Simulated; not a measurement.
# ScPd: stress in a strained cell

ScPd is deformed so: equal xx and yy strain of +1 %. What stress and forces result, by LAPW, PAW and all-electron datasets made for the crystal?

Method: DFT PBEsol, scalar-relativistic.

**1. The system as given**

It takes space group Pm-3m (No. 221, cubic). The conventional cell has a = 3.283 Å, b = 3.283 Å, c = 3.283 Å, α = 90.00°, β = 90.00°, γ = 90.00°. Sc (site symmetry m-3m) is surrounded by 8 Pd at 2.84 Å. Around Pd (site symmetry m-3m) lie 8 Sc at 2.84 Å.

Coordinates:

```cif
data_structure
_symmetry_space_group_name_H-M 'P 1'
_symmetry_Int_Tables_number 1
_cell_length_a 3.2830
_cell_length_b 3.2830
_cell_length_c 3.2830
_cell_angle_alpha 90.000
_cell_angle_beta 90.000
_cell_angle_gamma 90.000
_cell_volume 35.38
loop_
_atom_site_label
_atom_site_type_symbol
_atom_site_fract_x
_atom_site_fract_y
_atom_site_fract_z
_atom_site_occupancy
Sc1 Sc 0.50000 0.50000 0.50000 1
Pd1 Pd 0.00000 0.00000 0.00000 1
```

Atoms are numbered in the order of the input: Sc1, Pd2.

**2. The deformed structure**

Space group Pm-3m before, P4/mmm after.

**3. All-electron LAPW**

The input, input.yaml:

```yaml
crystal:
  lattice:
    - [3.31583, 0.0, 0.0]
    - [0.0, 3.31583, 0.0]
    - [0.0, 0.0, 3.283]
  atoms:
    - { symbol: Sc, position: [0.5, 0.5, 0.5] }
    - { symbol: Pd, position: [0.0, 0.0, 0.0] }
kpoints:
  mp_grid: { grid: [12, 12, 12] }
  band_path:
    path:
      - [0.0, 0.0, 0.0]
      - [0.0, 0.5, 0.0]
      - [0.5, 0.5, 0.0]
      - [0.0, 0.0, 0.0]
      - [0.0, 0.0, 0.5]
      - [0.0, 0.5, 0.5]
      - [0.5, 0.5, 0.5]
      - [0.0, 0.0, 0.5]
      - [0.0, 0.5, 0.0]
    npoints: 5
scf:
  occupations: { method: fermi_dirac, width: 0.05 }
hamiltonian:
  xc: pbesol
  pseudopotentials: { kind: all_electron, lapw: { basis_error: 0.00025 } }
output:
  forces: true
  stress: true
  eigenvalues: true
```

Command:

```console
> dft run input.yaml --threads 1 --pin off --max-ram 3072MiB --backend cpu --events-out ev --progress --plain --runs-dir out
```

Output, cut to the lines that bear on the results:

```text
LAPW: plane waves up to 8.347 Å⁻¹, error target 2.5e-4 eV per atom; small_component_spin mean_spin; Sc in spheres of 1.395 Å, 17 of its electrons in bands, Dirac shells []; Pd in spheres of 1.467 Å, 28 of its electrons in bands, Dirac shells []
[...]
Pseudopotentials: kind: all_electron
Pseudopotential: Sc, LAPW, valence charge 17, Koelling and Harmon's equation, gaussian nucleus
Pseudopotential: Pd, LAPW, valence charge 28, Koelling and Harmon's equation, gaussian nucleus
Functional definition: PBEsol
[...]
Crystal: 2 atoms, lattice volume = 36.096 Å³
Basis set: ecut = 265.47611294667837 eV, 365 PW (Γ), exchange–correlation at level 2
Bands: 27, of which v1, the nominal top of the filled ones, is band 23 counted from 1 (22 counted from 0)
Symmetry: 16 space group operations
Space group: P4/mmm (ITA 123), of the structure as read, at distance tolerance 3.3e-5 Å
k-points: 196 of 1728
[...]
SCF iter   1: F=—  HF=-158017.425688 eV  |F-HF|=—  |Δ(HF+E_count)|=         —  Δρ=1.19e-1  dr2=9.34e0  ethr=2.08e-2  ⟨swp⟩=2.0  Hψ=33130  notcnv=0
[...]
the basis was enlarged: its passes take 100.1 KiB over the memory plan, 1 of 1 planned eigensolver slots
[...]
SCF iter  12: F=-158013.401281 eV  HF=-158013.401281 eV  |F-HF|=6.33e-8  |Δ(HF+E_count)|=   2.06e-8  Δρ=7.05e-6  dr2=1.86e-8  ethr=7.56e-10  ⟨swp⟩=2.0  Hψ=16066  notcnv=0
[...]
NSCF: frozen V_eff on 41 k-points
SCF converged after 12 iterations
Free energy (F): -158013.401281 eV
[...]
E sigma→0 (E₀):  -158013.395303 eV
Entropy (-TS):   -0.011956 eV (-5.978 meV/atom)
Fermi energy:    15.879653 eV
[...]
--- Forces (eV/Å), atoms counted from 1 ---
  atom   1  Sc    -0.00000000     0.00000000     0.00000000
  atom   2  Pd    -0.00000000     0.00000000     0.00000000
[...]
--- Stress (GPa, compression-positive) ---
       -4.120382      -0.000000      -0.000000
       -0.000000      -4.120382      -0.000000
       -0.000000      -0.000000      -3.468128
  P = ⅓ Tr σ = -3.9030 GPa (-39.030 kbar)
--- Band table (eV; the first three rows and the last of 196) ---
[...]
```

It took 73 s on 1 thread of Intel Xeon Platinum 8375C at 2.90GHz (Ice Lake), shared host; peak memory 0.84 GiB.

Result: pressure -3.90 GPa; no gap.

**4. PAW on the default files**

The input, input.yaml:

```yaml
crystal:
  lattice:
    - [3.31583, 0.0, 0.0]
    - [0.0, 3.31583, 0.0]
    - [0.0, 0.0, 3.283]
  atoms:
    - { symbol: Sc, position: [0.5, 0.5, 0.5] }
    - { symbol: Pd, position: [0.0, 0.0, 0.0] }
kpoints:
  mp_grid: { grid: [12, 12, 12] }
scf:
  occupations: { method: fermi_dirac, width: 0.05 }
hamiltonian:
  xc: pbesol
  pseudopotentials: { kind: paw }
output:
  forces: true
  stress: true
  eigenvalues: true
  efg: { contact_densities: true }
```

Command:

```console
> dft run input.yaml --threads 1 --pin off --max-ram 3072MiB --backend cpu --events-out ev --progress --plain --runs-dir out
```

Output, cut to the lines that bear on the results:

```text
Pd: output.efg is read without spin–orbit coupling, which moves field gradients at and beside such atoms by some per cent and up to a factor of two; PAW files take it under magnetization.noncollinear and magnetization.spin_orbit
[...]
Pseudopotentials: kind: paw
Pseudopotential: Sc, paw, valence charge 11, recommended cutoff 420 eV (normal)
Pseudopotential: Pd, paw, valence charge 18, recommended cutoff 420 eV (normal)
[... 1 set-up line as earlier in the session ...]
[...]
Crystal: 2 atoms, lattice volume = 36.096 Å³
Basis set: ecut = 420 eV, 739 PW (Γ), exchange–correlation on 48×48×48 points (8 copies of the dense FFT grid, shifted against one another)
Bands: 19, of which v1, the nominal top of the filled ones, is band 15 counted from 1 (14 counted from 0)
[... 2 set-up lines as earlier in the session ...]
k-points: 196 of 1728
[...]
  atom   1  Sc     0.00000000    -0.00000000    -0.00000000
  atom   2  Pd    -0.00000000     0.00000000     0.00000000
[...]
--- Stress (GPa, compression-positive) ---
       -4.115568      -0.000000      -0.000000
       -0.000000      -4.115568      -0.000000
       -0.000000      -0.000000      -3.463731
  P = ⅓ Tr σ = -3.8983 GPa (-38.983 kbar)
--- PAW observables at the nuclei: V_zz in 10²¹ V/m², potentials from the cell's mean, atoms counted from 1 ---
  atom   1  Sc V_zz =    +0.060058   η = 0.0000   by run symmetry: allowed
            electrostatic potential = -2374.177718 V   contact ρ = 48431.707512 e/Å³
  atom   2  Pd V_zz =    -0.117034   η = 0.0000   by run symmetry: allowed
            electrostatic potential = -7249.228097 V   contact ρ = 864383.715165 e/Å³
--- Band table (eV; the first three rows and the last of 196) ---
  k-point 0: bands = ["-69.8085", "-35.5391", "-35.5391", "-35.5354", "-34.7072", "-13.3230", "-13.3230", "-13.3157", "8.2661", "10.3991", "10.4050", "12.1610", "12.2020", "12.2020", "16.0967", "16.1599", "18.1798", "18.1862", "18.1862"]
[...]
```

Wall time 6.3 s (1 thread of Intel Xeon Platinum 8375C at 2.90GHz (Ice Lake), shared host); peak memory 0.48 GiB.

In short: pressure -3.90 GPa; no gap; Vzz Sc1 0.06 (η = 0.00), Pd2 -0.12 (η = 0.00) (10²¹ V/m²).

**5. All-electron PAW on datasets made for the crystal**

Changes to input.yaml since step 4:

```diff
@@ -14,3 +14,3 @@
   xc: pbesol
-  pseudopotentials: { kind: paw }
+  pseudopotentials: { kind: all_electron, datasets: crystal }
 output:
```

Command:

```console
> dft run input.yaml --threads 1 --pin off --max-ram 3072MiB --backend cpu --events-out ev --progress --plain --runs-dir out
```

Output, cut to the lines that bear on the results:

```text
[...]
band count auto-derived: 21 (N_el = 29.0; filled up to band 15; 19 by the electrons, moments and atoms)
Pd: output.efg is read without spin–orbit coupling, which moves field gradients at and beside such atoms by some per cent and up to a factor of two; PAW files take it under magnetization.noncollinear and magnetization.spin_orbit
[...]
[... 1 set-up line as earlier in the session ...]
Pseudopotential: Sc, paw, valence charge 11, recommended cutoff 260 eV (normal), Koelling and Harmon's equation, gaussian nucleus
Pseudopotential: Pd, paw, valence charge 18, recommended cutoff 260 eV (normal), Koelling and Harmon's equation, gaussian nucleus
[... 1 set-up line as earlier in the session ...]
[...]
Crystal: 2 atoms, lattice volume = 36.096 Å³
Basis set: ecut = 260 eV, 341 PW (Γ), exchange–correlation on 36×36×36 points (8 copies of the dense FFT grid, shifted against one another)
[...]
  atom   1  Sc     0.00000000    -0.00000000    -0.00000000
  atom   2  Pd     0.00000000     0.00000000     0.00000000
[...]
--- Stress (GPa, compression-positive) ---
       -4.118233      -0.000000      -0.000000
       -0.000000      -4.118233      -0.000000
       -0.000000      -0.000000      -3.466183
  P = ⅓ Tr σ = -3.9009 GPa (-39.009 kbar)
--- PAW observables at the nuclei: V_zz in 10²¹ V/m², potentials from the cell's mean, atoms counted from 1 ---
  atom   1  Sc V_zz =    +0.063549   η = 0.0000   by run symmetry: allowed
            electrostatic potential = -2372.740552 V   contact ρ = 48477.064389 e/Å³
  atom   2  Pd V_zz =    -0.112813   η = 0.0000   by run symmetry: allowed
            electrostatic potential = -7247.441112 V   contact ρ = 864385.863164 e/Å³
--- Band table (eV; the first three rows and the last of 196) ---
  k-point 0: bands = ["-68.8946", "-34.6296", "-34.6296", "-34.6260", "-33.8078", "-12.4215", "-12.4215", "-12.4142", "9.1668", "11.2979", "11.3038", "13.0619", "13.1029", "13.1029", "16.9982", "17.0614", "19.0803", "19.0866", "19.0866"]
[...]
```

Run time: 25 s. Hardware: 1 thread of Intel Xeon Platinum 8375C at 2.90GHz (Ice Lake), shared host; peak memory 0.7 GiB.

Read from it: pressure -3.90 GPa; no gap; Vzz Sc1 0.06 (η = 0.00), Pd2 -0.11 (η = 0.00) (10²¹ V/m²).

**6. Side by side**

Stress (GPa, compression positive):

| method | xx | yy | zz | yz | xz | xy |
| --- | --- | --- | --- | --- | --- | --- |
| LAPW | -4.12 | -4.12 | -3.47 | 0.00 | 0.00 | 0.00 |
| PAW | -4.12 | -4.12 | -3.46 | 0.00 | 0.00 | 0.00 |
| crystal datasets | -4.12 | -4.12 | -3.47 | 0.00 | 0.00 | 0.00 |

| method | pressure (GPa) | Vzz Sc1 (10²¹ V/m²) | Vzz Pd2 (10²¹ V/m²) | SCF cycles, all passes |
| --- | --- | --- | --- | --- |
| LAPW | -3.90 | – | – | 12 |
| PAW | -3.90 | 0.06 | -0.12 | 6 |
| crystal datasets | -3.90 | 0.06 | -0.11 | 9 |

**7. What came out**

```
                                 quantity                                              value
                                 pressure  LAPW -3.90, PAW -3.90, crystal datasets -3.90 GPa
largest shear or deviatoric stress (LAPW)                                           0.43 GPa
```

The largest part of the stress beyond the pressure is 0.43 GPa in size, in the zz component; the atoms are carried along and not relaxed. No run of the undeformed cell stands beside it, so the pressure holds what the given cell had before the change. PAW: stress within 0.01 GPa of LAPW. Crystal datasets: stress within 0.01 GPa of LAPW.
